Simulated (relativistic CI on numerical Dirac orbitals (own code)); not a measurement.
# Pt I (Pt): levels and lines

What are the lowest levels and the strongest lines of Pt? One CI run answers it; further runs change one setting each.

The numbers are computed with relativistic CI on numerical Dirac orbitals (own code) version 4 (Dirac-Coulomb-Breit CI, KLI orbitals optimised for each configuration, model QED (radiative potential, 1s self-energy scaled to tabulated hydrogen-like ionisation energies), valence Slater integrals scaled by 0.85, P86 correlation energy added to each configuration), except any that are marked as measured or tabulated.

## Step 1: The atom as given

```
ion                       : Pt (Pt I)
nuclear charge            : 78
electrons                 : 78
isotope                   : A = 195
first configuration typed : [Xe] 4f14 5d9 6s
```

The outer shells:

first configuration typed
```
[Xe] core
4f [↑↓][↑↓][↑↓][↑↓][↑↓][↑↓][↑↓]
5d [↑↓][↑↓][↑↓][↑↓][↑ ]
6s [↑ ]
```

## Step 2: Base run

The run's settings:

```ini
atom Pt  Z=78  charge=0  electrons=78
nucleus A=195  rms_radius_fm=5.4270
hamiltonian dirac-coulomb  breit=on  qed=on  c_scale=1
orbitals kli  potential=per-configuration
slater_scale 0.85
correlation p86
mixing on
configurations
  [Xe] 4f14 5d9 6s
  [Xe] 4f14 5d8 6s2
  [Xe] 4f14 5d10
  [Xe] 4f14 5d8 6s 6p
  [Xe] 4f14 5d9 6p
  [Xe] 4f14 5d9 6d
  [Xe] 4f14 5d9 7s
  [Xe] 4f14 5d7 6s2 6p
  [Xe] 4f14 5d9 7p
  [Xe] 4f14 5d9 8s
  [Xe] 4f14 5d9 8p
  [Xe] 4f14 5d9 7d
  [Xe] 4f14 5d9 5f
  [Xe] 4f14 5d9 8d
  [Xe] 4f14 5d9 6f
end
```

On the command line:

```
$ python run_levels.py task.json out
```

One command runs all members of the session, one after another, from task.json.

## Step 4: Slater integrals scaled by 1

Changes to the settings of step 2:

```diff
@@ -4,3 +4,3 @@
 orbitals kli  potential=per-configuration
-slater_scale 0.85
+slater_scale 1
 correlation p86
```

## Step 5: No correlation estimate

Changes to the settings of step 4:

```diff
@@ -4,4 +4,4 @@
 orbitals kli  potential=per-configuration
-slater_scale 1
-correlation p86
+slater_scale 0.85
+correlation none
 mixing on
```

## Step 6: Without the Breit term

Changes to the settings of step 5:

```diff
@@ -2,6 +2,6 @@
 nucleus A=195  rms_radius_fm=5.4270
-hamiltonian dirac-coulomb  breit=on  qed=on  c_scale=1
+hamiltonian dirac-coulomb  breit=off  qed=on  c_scale=1
 orbitals kli  potential=per-configuration
 slater_scale 0.85
-correlation none
+correlation p86
 mixing on
```

## Step 7: Without QED terms

Changes to the settings of step 6:

```diff
@@ -2,3 +2,3 @@
 nucleus A=195  rms_radius_fm=5.4270
-hamiltonian dirac-coulomb  breit=off  qed=on  c_scale=1
+hamiltonian dirac-coulomb  breit=on  qed=off  c_scale=1
 orbitals kli  potential=per-configuration
```

(Steps that only read results are left out.)

What does the calculation give? Wanted: lowest level; first excitation; lowest level of the other parity; fastest E1 line; ionisation energy; mean error of paired levels.

As calculated:

| run | time | mean size of shift, levels followed (cm⁻¹) | lowest level | ionisation energy (eV) | mean error to measured (cm⁻¹) |
| --- | --- | --- | --- | --- | --- |
| main run | 1.9 s | 0 | 5d9 6s 3D3 | 8.3821 | 3595 |
| Slater integrals scaled by 1 | 1.9 s | 910 | 5d9 6s 3D3 | 8.4213 | - |
| no correlation estimate | 1.9 s | 1638 | 5d9 6s 3D3 | 7.5435 | 4000 |
| without the Breit term | 1.7 s | 108 | 5d9 6s 3D3 | 8.3967 | - |
| without QED terms | 1.7 s | 163 | 5d9 6s 3D3 | 8.4050 | - |

The measured ionisation energy (NIST) is 8.95883 eV.

| quantity | value |
| --- | --- |
| lowest level | 5d9 6s 3D3 |
| first excitation | 5d9 6s [5d5/2^5 6s] J=2, 1579.5 cm⁻¹ |
| lowest level of the other parity | 5d8 6s 6p 5D°4, 24970 cm⁻¹ |
| levels in the model | 352 |
| fastest E1 line (by rate) to the lowest level among the lowest 200 of 352 levels | 183.2 nm, from 5d9 7p 3F°4 + 5d8 6s 6p 3G° |
| ionisation energy | 8.3821 eV |
| ionisation energy, measured (NIST) | 8.95883 eV |
| mean error of paired levels | 3595 cm⁻¹ over 11 |

5d9 6s 3D3 comes out lowest; its LS label holds 100 % and its jj label 100 %; over the low levels the means are 81 and 85 %, so they are in intermediate coupling. Against the measured ionisation energy the result lies 6.4 % low. Of the changes tried, the run «no correlation estimate» moves the low levels most, by 1638 cm⁻¹ on average. No change brings the levels clearly nearer the measured ones. The scale of 0.85 was itself chosen against such measured levels. In a near-neutral ion this small CI can misplace whole configurations by 10,000 cm⁻¹ or more, above all where the count of f electrons changes. Lifetimes count radiative decay inside the model alone.

**Sources of the measured values.**

From NIST: ionisation energy of Pt 8.95883 eV.

Run times: 5 timed runs behind this took 1.7 to 1.9 s of wall time each (median 1.9 s), on one thread of AMD EPYC 9R45 (Zen 5). The hosts were shared with other jobs.
